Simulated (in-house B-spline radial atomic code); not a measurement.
# Os³⁺: a fraction of an electron removed from 5d

How does the LDA (VWN5) energy of Os³⁺ change when part of an electron is removed from 5d?

The numbers are computed with in-house B-spline radial atomic code version 1 (scalar-relativistic (spin-free one-electron X2C) LDA (Slater, VWN5), spin-polarised, spherical fractional occupations, Fermi nucleus, basis-set limit), except any that are marked as measured or tabulated.

### 1 What is computed

```
element       : osmium (Z = 76)
charge        : +3
electrons     : 73
configuration : [Xe] 4f14 5d5
Hamiltonian   : scalar-relativistic (X2C)
nucleus       : Fermi, rms radius 5.413 fm
```

Outer shells as boxes (Hund's rule):

[Xe] 4f14 5d5
```
[Xe] core
4f [↑↓][↑↓][↑↓][↑↓][↑↓][↑↓][↑↓]
5d [↑ ][↑ ][↑ ][↑ ][↑ ]
```

Where spins are not typed, each open shell is filled with up spins first.

### 2 The start, at fraction 0

Input settings:

```ini
Z = 76
electrons = 73.0
configuration = [Xe] 4f14 5d5
hamiltonian = x2c
method = lda,vwn
spin_polarised = True
nucleus = fermi
rms_radius = 5.4126
mass_number = 192
atomic_mass = 191.961478765
speed_of_light = 137.035999084
```

Main fields of the result record, rounded:

```text
{
  "status": "converged",
  "scf [iteration, energy, orbital gradient]": [
    [1, -17241.3248065, 0.575],
    [2, -17242.664253, 0.079],
    [3, -17242.8074684, 0.0261],
    [4, -17242.8221711, 0.00713],
    [5, -17242.8236325, 0.00365],
    [6, -17242.8238608, 0.002],
    [7, -17242.8239059, 0.000465],
    [8, -17242.8239123, 8.58e-05],
    [9, -17242.8239126, 5.93e-07]
  ],
  "energy [hartree]": {"total": -17242.8239125, "kinetic": 19574.5284176, "nuclear": -43151.062668, "coulomb": 6666.67752039, "xc": -332.967182514},
  "orbitals [hartree, bohr; first row names the columns]": [
    ["name", "occ", "eps", "<r>", "<r^2>", "<1/r>", "r_max"],
    ["1s up", 1.0, -2703.6983, 0.016931, 0.00040292, 99.618, 0.010077],
    ["1s down", 1.0, -2703.6983, 0.016931, 0.00040292, 99.618, 0.010077],
    ["2s up", 1.0, -471.81709, 0.074136, 0.0065662, 23.32, 0.063285],
    ["2s down", 1.0, -471.8057, 0.074135, 0.0065662, 23.32, 0.063284],
    ["2p up", 3.0, -412.82381, 0.066702, 0.0054541, 19.33, 0.051581],
    ["2p down", 3.0, -412.81435, 0.066701, 0.005454, 19.33, 0.05158],
    ["3s up", 1.0, -110.6716, 0.19358, 0.042992, 8.3803, 0.17913],
    ["3s down", 1.0, -110.66625, 0.19358, 0.04299, 8.3804, 0.17913],
    ["3p up", 3.0, -93.246043, 0.19386, 0.043684, 7.3237, 0.17721],
    ["3p down", 3.0, -93.240366, 0.19386, 0.043682, 7.3237, 0.17721],
    ["3d up", 5.0, -72.978564, 0.17622, 0.036392, 6.8097, 0.1443],
    ["3d down", 5.0, -72.97013, 0.17622, 0.036392, 6.8096, 0.14431],
    ["4s up", 1.0, -24.22353, 0.43222, 0.21117, 3.4872, 0.40556],
    ["4s down", 1.0, -24.212075, 0.43221, 0.21115, 3.487, 0.40558],
    ["4p up", 3.0, -18.470517, 0.45888, 0.23975, 3.0678, 0.42492],
    ["4p down", 3.0, -18.458969, 0.45881, 0.23964, 3.0679, 0.42495],
    ["4d up", 5.0, -11.131156, 0.48964, 0.27776, 2.7111, 0.43511],
    ["4d down", 5.0, -11.117235, 0.48931, 0.27728, 2.7122, 0.43514],
    ["5s up", 1.0, -4.5226577, 1.0067, 1.1376, 1.3629, 0.91546],
    ["5s down", 1.0, -4.4344632, 1.0002, 1.1231, 1.3745, 0.91139],
    ["5p up", 3.0, -3.0444357, 1.1609, 1.5227, 1.1408, 1.0299],
    ["5p down", 3.0, -2.9359617, 1.1526, 1.5023, 1.152, 1.0231],
    ["4f up", 7.0, -3.0591487, 0.55787, 0.3842, 2.2375, 0.40512],
    ["4f down", 7.0, -3.0364397, 0.55425, 0.37795, 2.2461, 0.40489],
    ["5d up", 5.0, -1.343057, 1.6038, 2.9655, 0.80401, 1.3282]
  ],
  "sum_r [bohr^k]": {"-1": 588.1738, "1": 37.15868, "2": 36.89271}
}
```

Wall time 0.18 s (1 thread, shared host).

### 3 0.11 electron removed from 5d

Settings: those of step 2 with these lines changed.

```diff
@@ -1,4 +1,4 @@
 Z = 76
-electrons = 73.0
-configuration = [Xe] 4f14 5d5
+electrons = 72.89
+configuration = [Xe] 4f14 5d4.89
 hamiltonian = x2c
```

Results of the run:

```text
{
  "status": "converged",
  "scf [iteration, energy, orbital gradient]": [
    [1, -17241.1393213, 0.575],
    [2, -17242.5137796, 0.0791],
    [3, -17242.6565442, 0.0255],
    [4, -17242.6715679, 0.00741],
    [5, -17242.6731196, 0.00286],
    [6, -17242.673345, 0.00117],
    [7, -17242.6733615, 0.000233],
    [8, -17242.6733634, 9.29e-05],
    [9, -17242.6733636, 6.69e-07]
  ],
  "energy [hartree]": {"total": -17242.6733636, "kinetic": 19574.3882301, "nuclear": -43146.5191275, "coulomb": 6662.36320574, "xc": -332.90567195},
  "orbitals [hartree, bohr; first row names the columns]": [
    ["name", "occ", "eps", "<r>"],
    ["1s up", 1.0, -2703.7582, 0.016931],
    ["1s down", 1.0, -2703.7583, 0.016931],
    ["2s up", 1.0, -471.87723, 0.074136],
    ["2s down", 1.0, -471.86596, 0.074135],
    ["2p up", 3.0, -412.88396, 0.066702],
    ["2p down", 3.0, -412.8746, 0.066701],
    ["3s up", 1.0, -110.73135, 0.19358],
    ["3s down", 1.0, -110.72606, 0.19358],
    ["3p up", 3.0, -93.305795, 0.19386],
    ["3p down", 3.0, -93.300175, 0.19386],
    ["3d up", 5.0, -73.038378, 0.17622],
    ["3d down", 5.0, -73.030031, 0.17622],
    ["4s up", 1.0, -24.283068, 0.43222],
    ["4s down", 1.0, -24.271733, 0.43221],
    ["4p up", 3.0, -18.530047, 0.45888],
    ["4p down", 3.0, -18.518618, 0.45881],
    ["4d up", 5.0, -11.190665, 0.48964],
    ["4d down", 5.0, -11.176888, 0.48931],
    ["5s up", 1.0, -4.5804029, 1.0063],
    ["5s down", 1.0, -4.4932386, 0.99993],
    ["5p up", 3.0, -3.1008037, 1.1598],
    ["5p down", 3.0, -2.9936746, 1.1516],
    ["4f up", 7.0, -3.1184443, 0.55775],
    ["4f down", 7.0, -3.0959864, 0.55419],
    ["5d up", 4.89, -1.394273, 1.5955]
  ],
  "sum_r [bohr^k]": {"-1": 588.1141, "1": 36.93335, "2": 36.37915},
  "energy_minus_base [hartree]": 0.150548949
}
```

Wall time 0.19 s (1 thread, shared host).

energy_minus_base is the energy less that of the reference run.

### 4 0.14 electron removed from 5d

Settings: those of step 3 with these lines changed.

```diff
@@ -1,4 +1,4 @@
 Z = 76
-electrons = 72.89
-configuration = [Xe] 4f14 5d4.89
+electrons = 72.86
+configuration = [Xe] 4f14 5d4.86
 hamiltonian = x2c
```

Results of the run:

```text
{
  "status": "converged",
  "scf [iteration, energy, orbital gradient]": [
    [1, -17241.086351, 0.574],
    [2, -17242.470991, 0.0798],
    [3, -17242.6143401, 0.0254],
    [4, -17242.6295087, 0.00754],
    [5, -17242.6310813, 0.00297],
    [6, -17242.6313087, 0.000885],
    [7, -17242.6313244, 9.55e-05],
    [8, -17242.6313246, 7.57e-05],
    [9, -17242.6313248, 6.1e-07]
  ],
  "energy [hartree]": {"total": -17242.6313248, "kinetic": 19574.3491302, "nuclear": -43145.2717237, "coulomb": 6661.18004757, "xc": -332.888778736},
  "orbitals [hartree, bohr; first row names the columns]": [
    ["name", "occ", "eps", "<r>"],
    ["1s up", 1.0, -2703.7747, 0.016931],
    ["1s down", 1.0, -2703.7747, 0.016931],
    ["2s up", 1.0, -471.89374, 0.074136],
    ["2s down", 1.0, -471.8825, 0.074135],
    ["2p up", 3.0, -412.90047, 0.066702],
    ["2p down", 3.0, -412.89115, 0.066701],
    ["3s up", 1.0, -110.74775, 0.19358],
    ["3s down", 1.0, -110.74248, 0.19358],
    ["3p up", 3.0, -93.322197, 0.19386],
    ["3p down", 3.0, -93.316594, 0.19386],
    ["3d up", 5.0, -73.054798, 0.17622],
    ["3d down", 5.0, -73.046476, 0.17622],
    ["4s up", 1.0, -24.29941, 0.43222],
    ["4s down", 1.0, -24.28811, 0.43221],
    ["4p up", 3.0, -18.546387, 0.45888],
    ["4p down", 3.0, -18.534991, 0.45881],
    ["4d up", 5.0, -11.206999, 0.48964],
    ["4d down", 5.0, -11.193262, 0.48931],
    ["5s up", 1.0, -4.5962424, 1.0062],
    ["5s down", 1.0, -4.5093654, 0.99984],
    ["5p up", 3.0, -3.116261, 1.1594],
    ["5p down", 3.0, -3.0095059, 1.1514],
    ["4f up", 7.0, -3.1347185, 0.55772],
    ["4f down", 7.0, -3.1123309, 0.55417],
    ["5d up", 4.86, -1.4083182, 1.5933]
  ],
  "sum_r [bohr^k]": {"-1": 588.0977, "1": 36.87233, "2": 36.24115},
  "energy_minus_base [hartree]": 0.192587791
}
```

It took 0.18 s on 1 thread, shared host.

### 5 0.35 electron removed from 5d

Settings: those of step 4 with these lines changed.

```diff
@@ -1,4 +1,4 @@
 Z = 76
-electrons = 72.86
-configuration = [Xe] 4f14 5d4.86
+electrons = 72.65
+configuration = [Xe] 4f14 5d4.65
 hamiltonian = x2c
```

Results of the run:

```text
{
  "status": "converged",
  "scf [iteration, energy, orbital gradient]": [
    [1, -17240.7055613, 0.574],
    [2, -17242.1522926, 0.0835],
    [3, -17242.3066006, 0.0248],
    [4, -17242.3231964, 0.00836],
    [5, -17242.3248595, 0.00384],
    [6, -17242.3250938, 0.00164],
    [7, -17242.3251822, 0.000615],
    [8, -17242.3251869, 6.25e-05],
    [9, -17242.325187, 9.24e-07],
    [10, -17242.325187, 4.04e-08]
  ],
  "energy [hartree]": {"total": -17242.325187, "kinetic": 19574.0636851, "nuclear": -43136.4396929, "coulomb": 6652.81993334, "xc": -332.769112422},
  "orbitals [hartree, bohr; first row names the columns]": [
    ["name", "occ", "eps", "<r>"],
    ["1s up", 1.0, -2703.8912, 0.016931],
    ["1s down", 1.0, -2703.8913, 0.016931],
    ["2s up", 1.0, -472.01065, 0.074136],
    ["2s down", 1.0, -471.99967, 0.074135],
    ["2p up", 3.0, -413.01741, 0.066702],
    ["2p down", 3.0, -413.00829, 0.066701],
    ["3s up", 1.0, -110.86386, 0.19358],
    ["3s down", 1.0, -110.85869, 0.19358],
    ["3p up", 3.0, -93.438303, 0.19386],
    ["3p down", 3.0, -93.432818, 0.19386],
    ["3d up", 5.0, -73.171033, 0.17622],
    ["3d down", 5.0, -73.162892, 0.17622],
    ["4s up", 1.0, -24.415062, 0.43222],
    ["4s down", 1.0, -24.404008, 0.43221],
    ["4p up", 3.0, -18.662018, 0.45888],
    ["4p down", 3.0, -18.65087, 0.45881],
    ["4d up", 5.0, -11.322586, 0.48962],
    ["4d down", 5.0, -11.309145, 0.4893],
    ["5s up", 1.0, -4.7081913, 1.0053],
    ["5s down", 1.0, -4.6234031, 0.9992],
    ["5p up", 3.0, -3.2254541, 1.1572],
    ["5p down", 3.0, -3.1214052, 1.1494],
    ["4f up", 7.0, -3.2498634, 0.55748],
    ["4f down", 7.0, -3.2279896, 0.55403],
    ["5d up", 4.65, -1.5075452, 1.5782]
  ],
  "sum_r [bohr^k]": {"-1": 587.9815, "1": 36.45025, "2": 35.29868},
  "energy_minus_base [hartree]": 0.498725593
}
```

Run time: 0.19 s. Hardware: 1 thread, shared host.

### 6 0.43 electron removed from 5d

Settings: those of step 5 with these lines changed.

```diff
@@ -1,4 +1,4 @@
 Z = 76
-electrons = 72.65
-configuration = [Xe] 4f14 5d4.65
+electrons = 72.57
+configuration = [Xe] 4f14 5d4.57
 hamiltonian = x2c
```

Results of the run:

```text
{
  "status": "converged",
  "scf [iteration, energy, orbital gradient]": [
    [1, -17240.5551341, 0.573],
    [2, -17242.0218455, 0.0855],
    [3, -17242.1836668, 0.0245],
    [4, -17242.2009862, 0.00861],
    [5, -17242.2026623, 0.00418],
    [6, -17242.2029203, 0.00233],
    [7, -17242.2030524, 0.000436],
    [8, -17242.2030561, 6.48e-05],
    [9, -17242.2030562, 9.67e-07],
    [10, -17242.2030562, 3.91e-08]
  ],
  "energy [hartree]": {"total": -17242.2030562, "kinetic": 19573.9496225, "nuclear": -43133.0298995, "coulomb": 6649.60011671, "xc": -332.722895969},
  "orbitals [hartree, bohr; first row names the columns]": [
    ["name", "occ", "eps", "<r>"],
    ["1s up", 1.0, -2703.9362, 0.016931],
    ["1s down", 1.0, -2703.9363, 0.016931],
    ["2s up", 1.0, -472.05579, 0.074136],
    ["2s down", 1.0, -472.04491, 0.074135],
    ["2p up", 3.0, -413.06256, 0.066702],
    ["2p down", 3.0, -413.05353, 0.066701],
    ["3s up", 1.0, -110.90867, 0.19358],
    ["3s down", 1.0, -110.90355, 0.19358],
    ["3p up", 3.0, -93.483114, 0.19386],
    ["3p down", 3.0, -93.477677, 0.19386],
    ["3d up", 5.0, -73.215896, 0.17622],
    ["3d down", 5.0, -73.207828, 0.17622],
    ["4s up", 1.0, -24.459686, 0.43221],
    ["4s down", 1.0, -24.448732, 0.43221],
    ["4p up", 3.0, -18.706634, 0.45888],
    ["4p down", 3.0, -18.695586, 0.45881],
    ["4d up", 5.0, -11.367182, 0.48962],
    ["4d down", 5.0, -11.35386, 0.4893],
    ["5s up", 1.0, -4.7513217, 1.005],
    ["5s down", 1.0, -4.6673648, 0.99895],
    ["5p up", 3.0, -3.2674983, 1.1563],
    ["5p down", 3.0, -3.1645207, 1.1487],
    ["4f up", 7.0, -3.2942814, 0.55738],
    ["4f down", 7.0, -3.2726135, 0.55398],
    ["5d up", 4.57, -1.545757, 1.5725]
  ],
  "sum_r [bohr^k]": {"-1": 587.9366, "1": 36.2917, "2": 34.94999},
  "energy_minus_base [hartree]": 0.620856332
}
```

Run time: 0.18 s. Hardware: 1 thread, shared host.

### 7 0.5 electron removed from 5d

Settings: those of step 6 with these lines changed.

```diff
@@ -1,4 +1,4 @@
 Z = 76
-electrons = 72.57
-configuration = [Xe] 4f14 5d4.57
+electrons = 72.5
+configuration = [Xe] 4f14 5d4.5
 hamiltonian = x2c
```

Results of the run:

```text
{
  "status": "converged",
  "scf [iteration, energy, orbital gradient]": [
    [1, -17240.4169432, 0.573],
    [2, -17241.9031893, 0.0891],
    [3, -17242.073459, 0.0243],
    [4, -17242.0915273, 0.00882],
    [5, -17242.0932128, 0.00447],
    [6, -17242.0935141, 0.00279],
    [7, -17242.0936737, 0.000417],
    [8, -17242.0936776, 6.54e-05],
    [9, -17242.0936777, 1e-06],
    [10, -17242.0936777, 3.76e-08]
  ],
  "energy [hartree]": {"total": -17242.0936777, "kinetic": 19573.8474079, "nuclear": -43130.0262325, "coulomb": 6646.76732806, "xc": -332.682181114},
  "orbitals [hartree, bohr; first row names the columns]": [
    ["name", "occ", "eps", "<r>"],
    ["1s up", 1.0, -2703.9759, 0.016931],
    ["1s down", 1.0, -2703.9759, 0.016931],
    ["2s up", 1.0, -472.09555, 0.074136],
    ["2s down", 1.0, -472.08476, 0.074135],
    ["2p up", 3.0, -413.10234, 0.066702],
    ["2p down", 3.0, -413.09338, 0.066701],
    ["3s up", 1.0, -110.94813, 0.19358],
    ["3s down", 1.0, -110.94306, 0.19358],
    ["3p up", 3.0, -93.522582, 0.19386],
    ["3p down", 3.0, -93.517188, 0.19386],
    ["3d up", 5.0, -73.255411, 0.17622],
    ["3d down", 5.0, -73.247409, 0.17622],
    ["4s up", 1.0, -24.498984, 0.43221],
    ["4s down", 1.0, -24.488119, 0.43221],
    ["4p up", 3.0, -18.745924, 0.45888],
    ["4p down", 3.0, -18.734965, 0.45881],
    ["4d up", 5.0, -11.406455, 0.48962],
    ["4d down", 5.0, -11.39324, 0.4893],
    ["5s up", 1.0, -4.7892744, 1.0047],
    ["5s down", 1.0, -4.7060611, 0.99872],
    ["5p up", 3.0, -3.3044843, 1.1555],
    ["5p down", 3.0, -3.2024625, 1.148],
    ["4f up", 7.0, -3.3333927, 0.55729],
    ["4f down", 7.0, -3.3119095, 0.55393],
    ["5d up", 4.5, -1.5793744, 1.5677]
  ],
  "sum_r [bohr^k]": {"-1": 587.8971, "1": 36.15394, "2": 34.64935},
  "energy_minus_base [hartree]": 0.730234857
}
```

Wall time 0.18 s (1 thread, shared host).

### 8 0.56 electron removed from 5d

Settings: those of step 7 with these lines changed.

```diff
@@ -1,4 +1,4 @@
 Z = 76
-electrons = 72.5
-configuration = [Xe] 4f14 5d4.5
+electrons = 72.44
+configuration = [Xe] 4f14 5d4.44
 hamiltonian = x2c
```

Results of the run:

```text
{
  "status": "converged",
  "scf [iteration, energy, orbital gradient]": [
    [1, -17240.2982323, 0.573],
    [2, -17241.7984909, 0.0921],
    [3, -17241.9770837, 0.0253],
    [4, -17241.9958275, 0.00898],
    [5, -17241.9975132, 0.0047],
    [6, -17241.9978686, 0.00307],
    [7, -17241.9980432, 0.000447],
    [8, -17241.9980473, 6.53e-05],
    [9, -17241.9980474, 1.03e-06],
    [10, -17241.9980474, 3.64e-08]
  ],
  "energy [hartree]": {"total": -17241.9980474, "kinetic": 19573.7579953, "nuclear": -43127.4368613, "coulomb": 6644.32790028, "xc": -332.647081646},
  "orbitals [hartree, bohr; first row names the columns]": [
    ["name", "occ", "eps", "<r>"],
    ["1s up", 1.0, -2704.01, 0.016931],
    ["1s down", 1.0, -2704.0101, 0.016931],
    ["2s up", 1.0, -472.12983, 0.074135],
    ["2s down", 1.0, -472.11912, 0.074135],
    ["2p up", 3.0, -413.13663, 0.066702],
    ["2p down", 3.0, -413.12773, 0.066701],
    ["3s up", 1.0, -110.98215, 0.19358],
    ["3s down", 1.0, -110.97711, 0.19358],
    ["3p up", 3.0, -93.556602, 0.19386],
    ["3p down", 3.0, -93.551246, 0.19386],
    ["3d up", 5.0, -73.289472, 0.17622],
    ["3d down", 5.0, -73.281527, 0.17622],
    ["4s up", 1.0, -24.532852, 0.43221],
    ["4s down", 1.0, -24.522066, 0.43221],
    ["4p up", 3.0, -18.779786, 0.45888],
    ["4p down", 3.0, -18.768905, 0.45881],
    ["4d up", 5.0, -11.4403, 0.48961],
    ["4d down", 5.0, -11.42718, 0.4893],
    ["5s up", 1.0, -4.8219619, 1.0044],
    ["5s down", 1.0, -4.739398, 0.99853],
    ["5p up", 3.0, -3.3363313, 1.1548],
    ["5p down", 3.0, -3.2351424, 1.1474],
    ["4f up", 7.0, -3.3670972, 0.55722],
    ["4f down", 7.0, -3.3457757, 0.55389],
    ["5d up", 4.44, -1.6083228, 1.5636]
  ],
  "sum_r [bohr^k]": {"-1": 587.8631, "1": 36.03656, "2": 34.39486},
  "energy_minus_base [hartree]": 0.825865184
}
```

It took 0.18 s on 1 thread, shared host.

### 9 0.7 electron removed from 5d

Settings: those of step 8 with these lines changed.

```diff
@@ -1,4 +1,4 @@
 Z = 76
-electrons = 72.44
-configuration = [Xe] 4f14 5d4.44
+electrons = 72.3
+configuration = [Xe] 4f14 5d4.3
 hamiltonian = x2c
```

Results of the run:

```text
{
  "status": "converged",
  "scf [iteration, energy, orbital gradient]": [
    [1, -17240.0078742, 0.572],
    [2, -17241.5422697, 0.0989],
    [3, -17241.7451759, 0.0293],
    [4, -17241.7657283, 0.0093],
    [5, -17241.7674078, 0.00521],
    [6, -17241.7679408, 0.00343],
    [7, -17241.7681245, 0.00048],
    [8, -17241.768129, 6.44e-05],
    [9, -17241.768129, 1.07e-06],
    [10, -17241.768129, 3.33e-08]
  ],
  "energy [hartree]": {"total": -17241.768129, "kinetic": 19573.5428587, "nuclear": -43121.3424533, "coulomb": 6638.59594322, "xc": -332.564477667},
  "orbitals [hartree, bohr; first row names the columns]": [
    ["name", "occ", "eps", "<r>"],
    ["1s up", 1.0, -2704.0905, 0.016931],
    ["1s down", 1.0, -2704.0905, 0.016931],
    ["2s up", 1.0, -472.21052, 0.074135],
    ["2s down", 1.0, -472.2, 0.074135],
    ["2p up", 3.0, -413.21734, 0.066702],
    ["2p down", 3.0, -413.2086, 0.066701],
    ["3s up", 1.0, -111.0622, 0.19358],
    ["3s down", 1.0, -111.05725, 0.19358],
    ["3p up", 3.0, -93.636654, 0.19386],
    ["3p down", 3.0, -93.63139, 0.19386],
    ["3d up", 5.0, -73.369624, 0.17622],
    ["3d down", 5.0, -73.361819, 0.17622],
    ["4s up", 1.0, -24.612535, 0.43221],
    ["4s down", 1.0, -24.601939, 0.43221],
    ["4p up", 3.0, -18.85945, 0.45887],
    ["4p down", 3.0, -18.84876, 0.45881],
    ["4d up", 5.0, -11.519926, 0.4896],
    ["4d down", 5.0, -11.507033, 0.48929],
    ["5s up", 1.0, -4.8987857, 1.0038],
    ["5s down", 1.0, -4.8177807, 0.99806],
    ["5p up", 3.0, -3.4111515, 1.1532],
    ["5p down", 3.0, -3.3119549, 1.146],
    ["4f up", 7.0, -3.4463804, 0.55704],
    ["4f down", 7.0, -3.4254486, 0.55379],
    ["5d up", 4.3, -1.6763414, 1.5542]
  ],
  "sum_r [bohr^k]": {"-1": 587.7829, "1": 35.76516, "2": 33.81219},
  "energy_minus_base [hartree]": 1.05578351
}
```

Wall time 0.17 s (1 thread, shared host).

(Part 1 of 2 ends here.)
